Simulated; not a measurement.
# Au: superlattices, part 4 of 4

This session works out the formation energy and gap of short-period superlattices, starting from Au.

DFT PBE, scalar-relativistic, plane waves, PAW.

## 14. The output, continued: superlattice of 2 and 2 planes along [0 0 1]

The COD entry's cell or inner coordinates are ideal or old and differ from later refinements, so a difference from it is no clean test against experiment.

Output, continued:

```text
preconditioner: auto → Kerker (q_TF=auto, 2.775 Å⁻¹)  [metal: Δε(μ)=0.005 eV  Ē_g=8.957 eV  σ=0.100 eV  W_gap=0.03  n_scr=26 (ndim 8)  ℏωp=29.1 eV  f_vac=0.000  D(μ)=2.21/eV (n_scr^D=18)]
SCF iter   2: F=—  HF=-50168.553942 eV  |F-HF|=—  |Δ(HF+E_count)|=   2.12e-5  Δρ=2.62e-4  dr2=1.45e-4  ethr=4.75e-7  ⟨swp⟩=1.0  Hψ=4928  notcnv=0
SCF iter   3: F=—  HF=-50168.553918 eV  |F-HF|=—  |Δ(HF+E_count)|=   2.38e-5  Δρ=4.05e-5  dr2=9.56e-6  ethr=2.01e-7  ⟨swp⟩=1.0  Hψ=4928  notcnv=0
SCF iter   4: F=—  HF=-50168.553917 eV  |F-HF|=—  |Δ(HF+E_count)|=   1.22e-6  Δρ=2.02e-5  dr2=1.06e-6  ethr=1.33e-8  ⟨swp⟩=1.1  Hψ=4947  notcnv=0
iter 5 did not close the SCF: its close was put off for the readings that it lacked (scf_convergence_deferred on its scf_iter line)
SCF iter   5: F=-50168.553917 eV  HF=-50168.553917 eV  |F-HF|=8.43e-9  |Δ(HF+E_count)|=   1.52e-7  Δρ=5.33e-6  dr2=1.89e-8  ethr=1.47e-9  ⟨swp⟩=2.1  Hψ=6687  notcnv=0
SCF iter   6: F=-50168.553917 eV  HF=-50168.553917 eV  |F-HF|=1.58e-9  |Δ(HF+E_count)|=   4.41e-9  Δρ=1.39e-6  dr2=2.62e-9  ethr=2.62e-11  ⟨swp⟩=1.7  Hψ=14606  notcnv=0
SCF 6 converged in 6 iterations: F = -50168.553917 eV  dr2 = 2.62e-9
relax step   6: F+E_penalty+E_count = -50168.55391668 eV  Δ(F+E_penalty+E_count) = -2.662e-4 eV  max|allowed force component| = 4.545e-3 eV/Å  Δτ_max = 0.0013 Å  P = -0.011 GPa  Ω = 64.961 Å³  energy of the carried Pulay correction = -1.076e-4 eV  (6 SCF iters, dr2 threshold 2.45e-7 eV, accepted)
Basis set: ecut = 420 eV, 1295 PW (Γ), exchange–correlation on 40×40×120 points (8 copies of the dense FFT grid, shifted against one another)
Initial wavefunctions: pseudopotential atomic-orbital guess (no wavefunctions were taken with the density)
iter 1 solved again at ethr=4.16e-8 eV; its pass at ethr=3.10e-3 eV (dr2=2.99e-5 eV) is discarded
SCF iter   1: F=—  HF=-50168.553827 eV  |F-HF|=—  |Δ(HF+E_count)|=         —  Δρ=2.69e-4  dr2=1.29e-6  ethr=4.16e-8  ⟨swp⟩=3.1  Hψ=28689  notcnv=0
preconditioner: auto → Kerker (q_TF=auto, 2.775 Å⁻¹)  [metal: Δε(μ)=0.002 eV  Ē_g=8.956 eV  σ=0.100 eV  W_gap=0.01  n_scr=26 (ndim 8)  ℏωp=29.1 eV  f_vac=0.000  D(μ)=2.21/eV (n_scr^D=18)]
SCF iter   2: F=—  HF=-50168.553909 eV  |F-HF|=—  |Δ(HF+E_count)|=   8.15e-5  Δρ=1.37e-4  dr2=3.26e-7  ethr=1.79e-9  ⟨swp⟩=1.3  Hψ=4999  notcnv=0
SCF iter   3: F=—  HF=-50168.553940 eV  |F-HF|=—  |Δ(HF+E_count)|=   3.18e-5  Δρ=2.41e-6  dr2=1.02e-9  ethr=4.53e-10  ⟨swp⟩=2.2  Hψ=7171  notcnv=0
SCF iter   4: F=—  HF=-50168.553940 eV  |F-HF|=—  |Δ(HF+E_count)|=   4.58e-9  Δρ=3.32e-7  dr2=9.84e-11  ethr=1.41e-12  ⟨swp⟩=2.2  Hψ=8378  notcnv=0
iter 5 did not close the SCF: its close was put off for the readings that it lacked (scf_convergence_deferred on its scf_iter line)
SCF iter   5: F=-50168.553940 eV  HF=-50168.553940 eV  |F-HF|=1.46e-11  |Δ(HF+E_count)|=  1.46e-11  Δρ=6.79e-8  dr2=2.03e-11  ethr=1.00e-12  ⟨swp⟩=1.0  Hψ=4928  notcnv=0
iter 6 did not close the SCF: its close was put off for the readings that it lacked (scf_convergence_deferred on its scf_iter line)
SCF iter   6: F=-50168.553940 eV  HF=-50168.553940 eV  |F-HF|=0.00e0  |Δ(HF+E_count)|=  1.46e-11  Δρ=2.20e-8  dr2=2.70e-12  ethr=1.00e-12  ⟨swp⟩=1.0  Hψ=4928  notcnv=0
iter 7 did not close the SCF: its close was put off for the readings that it lacked (scf_convergence_deferred on its scf_iter line)
SCF iter   7: F=-50168.553940 eV  HF=-50168.553940 eV  |F-HF|=2.91e-11  |Δ(HF+E_count)|=  2.91e-11  Δρ=6.47e-9  dr2=2.91e-14  ethr=1.00e-12  ⟨swp⟩=1.0  Hψ=4928  notcnv=0
iter 8 did not close the SCF: its close was put off for the readings that it lacked (scf_convergence_deferred on its scf_iter line)
SCF iter   8: F=-50168.553940 eV  HF=-50168.553940 eV  |F-HF|=1.46e-11  |Δ(HF+E_count)|=    0.00e0  Δρ=1.51e-9  dr2=1.16e-15  ethr=1.00e-12  ⟨swp⟩=1.0  Hψ=4928  notcnv=0
SCF iter   9: F=-50168.553940 eV  HF=-50168.553940 eV  |F-HF|=7.28e-12  |Δ(HF+E_count)|=  2.18e-11  Δρ=3.76e-10  dr2=1.12e-16  ethr=1.00e-12  ⟨swp⟩=1.0  Hψ=10324  notcnv=0
SCF 7 converged in 9 iterations: F = -50168.553940 eV  dr2 = 1.12e-16
relax step   7: F+E_penalty+E_count = -50168.55394043 eV  Δ(F+E_penalty+E_count) = -2.375e-5 eV  max|allowed force component| = 4.646e-3 eV/Å  Δτ_max = 0.0000 Å  P = -0.011 GPa  Ω = 64.961 Å³  stress off target by 1.57e-2 GPa  SCF on the basis re-selected at this cell (its energy is not comparable with the rows above)  (9 SCF iters)
basis re-selected at this cell: Δ(F+E_penalty+E_count) = -2.375e-5 eV, ΔP = +0.001 GPa vs the last step (what re-selecting the basis moved, of the pressure what is left beyond the Pulay correction that the steps carried, after the strain that the cell walked since its last selection, with what the two solves' SCF thresholds leave and, on support functions, any second-order correction that the steps lacked; it is no measure of the basis error at this ecutwfc). The dense FFT grid was sized anew with the basis: this SCF ran on 20×20×60 points, the steps before it on 20×20×54, so part of this shift can come from that change (see relax.cell in the input reference). This SCF's stress stands 1.57e-2 GPa from its target on what of the cell is left free (relax.cell.stress_tol is 5.00e-2 GPa) and its largest allowed force component is 4.65e-3 eV/Å (relax.f_tol is 1.00e-2 eV/Å): within both
SCF converged after 9 iterations
Free energy (F): -50168.553940 eV
Harris-Foulkes:  -50168.553940 eV  (|F-HF|=7.28e-12)
Internal energy: -50168.542904 eV  (E = F + TS)
E sigma→0 (E₀):  -50168.548422 eV
Entropy (-TS):   -0.011036 eV (-2.759 meV/atom)
Fermi energy:    21.716452 eV
--- Per-component energies (eV) ---
  E_band       = -658.556698
  E_kinetic    = 2452.374101
  E_local      = -5799.423536  (includes V_loc(G=0)·N_el)
  E_nonlocal   = 293.359654
  E_hartree    = 2364.938738
  E_xc         = -990.711588
  E_vxc        = -1149.000220  (∫ρ·V_xc dr)
  E_paw        = -37859.573490  (= ΣΔE_a)
  E_vpaw       = -1185.747173  (= ΣTr[D̂ρ^β])
  E_aug_tail   = 0.003001  (compensation charges beyond the density's cutoff)
  E_ewald      = -10629.509785
  E_smearing   = -0.011036  (= −TS)
  E_closure    = 0.000000  (closes the sum)
  Σ components = -50168.553940   (vs F -50168.553940, Δ=0.00e0)
--- Forces (eV/Å), atoms counted from 1 ---
  atom   1  Au     0.00000000     0.00000000     0.00255728
  atom   2  Au    -0.00000000     0.00000000    -0.00255728
  atom   3  Ir    -0.00000000     0.00000000    -0.00464632
  atom   4  Ir     0.00000000    -0.00000000     0.00464632
  max |Σ_I F_I| component: 8.67e-19 eV/Å
--- Stress (GPa, compression-positive) ---
       -0.015693       0.000000       0.000000
        0.000000      -0.015693      -0.000000
        0.000000      -0.000000      -0.000382
  P = ⅓ Tr σ = -0.0106 GPa (-0.106 kbar)
--- Band table (eV; the first three rows and the last of 112) ---
  k-point 0: bands = ["-83.6301", "-83.6257", "-70.8394", "-70.7742", "-35.1319", "-35.0562", "-35.0056", "-35.0056", "-34.9830", "-34.9830", "-27.8186", "-27.6946", "-27.6946", "-27.4595", "-27.4595", "-27.4001", "11.7202", "14.2003", "14.3504", "14.7183", "15.0595", "15.9167", "16.0343", "17.7225", "17.7225", "17.7263", "18.0084", "18.1094", "18.9242", "18.9242", "19.1918", "19.1918", "19.2762", "19.6118", "20.5169", "20.5474", "22.1519", "22.1519", "22.2592", "23.1948", "28.2708", "32.7927", "32.7927", "36.0982"]
  k-point 1: bands = ["-83.6301", "-83.6257", "-70.8394", "-70.7742", "-35.1319", "-35.0562", "-35.0056", "-35.0056", "-34.9830", "-34.9830", "-27.8186", "-27.6946", "-27.6946", "-27.4595", "-27.4595", "-27.4001", "11.7947", "13.6910", "14.7079", "14.7495", "15.0867", "15.7432", "16.1941", "17.7559", "17.7559", "17.7820", "18.0950", "18.2003", "18.6977", "18.6977", "19.2814", "19.4203", "19.4203", "19.6029", "20.4802", "20.5522", "22.1045", "22.1045", "22.2579", "22.7310", "28.8774", "32.9764", "32.9764", "36.2176"]
  k-point 2: bands = ["-83.6301", "-83.6257", "-70.8394", "-70.7742", "-35.1319", "-35.0562", "-35.0056", "-35.0056", "-34.9830", "-34.9830", "-27.8186", "-27.6946", "-27.6946", "-27.4595", "-27.4595", "-27.4001", "11.9992", "13.1323", "14.8109", "14.8961", "15.1621", "15.5426", "16.3471", "17.8456", "17.8456", "17.8768", "18.0651", "18.4261", "18.4261", "18.7531", "19.2928", "19.5845", "19.6790", "19.6790", "20.3317", "20.5616", "21.8680", "22.0040", "22.0040", "22.2554", "30.1887", "33.4986", "33.4986", "34.9502"]
  k-point 111: bands = ["-83.6159", "-83.6159", "-70.7800", "-70.7800", "-35.1535", "-35.1535", "-35.1189", "-35.1189", "-35.0658", "-35.0658", "-28.0086", "-28.0086", "-27.6627", "-27.6627", "-27.5553", "-27.5553", "15.1071", "15.1071", "15.3690", "15.3690", "15.6099", "15.6099", "15.7298", "15.7298", "18.3869", "18.3869", "19.2439", "19.2439", "20.1528", "20.1528", "20.5532", "20.5532", "21.5681", "21.5681", "22.8465", "22.8465", "25.3484", "25.3484", "26.3616", "26.3616", "27.7906", "27.7906", "29.4400", "29.4400"]
--- Relaxed structure (6 steps of the walk, 6 accepted, 1 SCFs on fresh bases) ---
  F+E_penalty+E_count = -50168.55394043 eV   max|allowed force component| = 4.646e-3 eV/Å   (the final SCF, on the basis selected at the relaxed cell)
  cell:  # Å, volume = 64.9612 Å³
    - [2.8116926472098758, -6.128271556936583e-34, 1.4060876760518633e-32]
    - [2.0427571856455275e-34, 2.8116926472098758, -2.3768331003813063e-33]
    - [3.6881644999637794e-32, -6.722699212153942e-33, 8.217091596750103]
  atoms:
    - { symbol: Au, position: [-5.480590119258646e-33, 2.7139227533671003e-34, -0.011502654339965179] }
    - { symbol: Au, position: [0.5, 0.5, 0.2615026543399652] }
    - { symbol: Ir, position: [5.8351948830210246e-33, -2.713922753367099e-34, 0.5196374448227903] }
    - { symbol: Ir, position: [0.5, 0.5, 0.7303625551772098] }
--- Löwdin populations: 4 sites ---
  site symbol       q [e]
     0     Au     18.7690
     1     Au     18.7690
     2     Ir     16.8482
     3     Ir     16.8482
  spilling = 0.010634 (of n_electrons = 72.000000)
```

It took 21 s on 2 threads of AMD EPYC 9R45 (Zen 5), shared host; peak memory 0.6 GiB.

Step by step:

```
step  energy from step 1 (eV/cell)  largest force component (eV/Å)  pressure (GPa)  volume (Å³)
   1                        0.0000                          2.6378           -2.78        64.69
   2                       -0.4042                          1.6554            7.23        63.62
   3                       -0.4541                          0.6167           -7.14        67.17
   4                       -0.5148                          0.2769            0.25        64.75
   5                       -0.5211                          0.0159            0.02        64.92
   6                       -0.5214                          0.0045           -0.01        64.96
   7                       -0.5214                          0.0046           -0.01        64.96
```

Step 1 is the start. Step 7 repeats the geometry before on a plane-wave basis chosen anew for that cell, so the energy can jump there without any move; the table keeps such jumps.

| input's cell | before | after | change |
| --- | --- | --- | --- |
| a (Å) | 2.839 | 2.812 | -0.9 % |
| b (Å) | 2.839 | 2.812 | -0.9 % |
| c (Å) | 8.029 | 8.217 | +2.3 % |
| volume (Å³/atom) | 16.17 | 16.24 | +0.4 % |

The largest move, 0.16 Å, apart from the change of the cell, is shared by several atoms, Ir3 among them.

Site by site:

```
atom  Löwdin electrons
 Au1             18.77
 Au2             18.77
 Ir3             16.85
 Ir4             16.85
```

The Löwdin counts miss 0.77 of the 72 electrons, which the atomic orbitals do not span, so they are no charges.

From the relaxation run:

* formation energy (meV/atom): 182.7
* volume (Å³/atom): 16.24
* gap on the mesh (eV): 0

## 15. Summary of results

This closing draws on all 4 parts.

| quantity | value |
| --- | --- |
| 1/2 superlattice along [001] | formation energy 246.3 meV/atom; volume 15.71 Å³/atom; gap on the mesh 0 eV |
| 1/1 superlattice along [001] | formation energy 516.5 meV/atom; volume 16.06 Å³/atom; gap on the mesh 0 eV |
| 2/2 superlattice along [001] | formation energy 182.7 meV/atom; volume 16.24 Å³/atom; gap on the mesh 0 eV |

**Reading.** By formation energy the 2/2 superlattice along [001] comes lowest, at 182.7 meV/atom, and the 1/1 superlattice along [001] highest, at 516.5 meV/atom. A positive formation energy means that the end members would rather stay apart at zero temperature; strain from the mismatch is part of it. Each relaxation kept the symmetry of its start. Spin-orbit coupling is left out for Au, Ir.
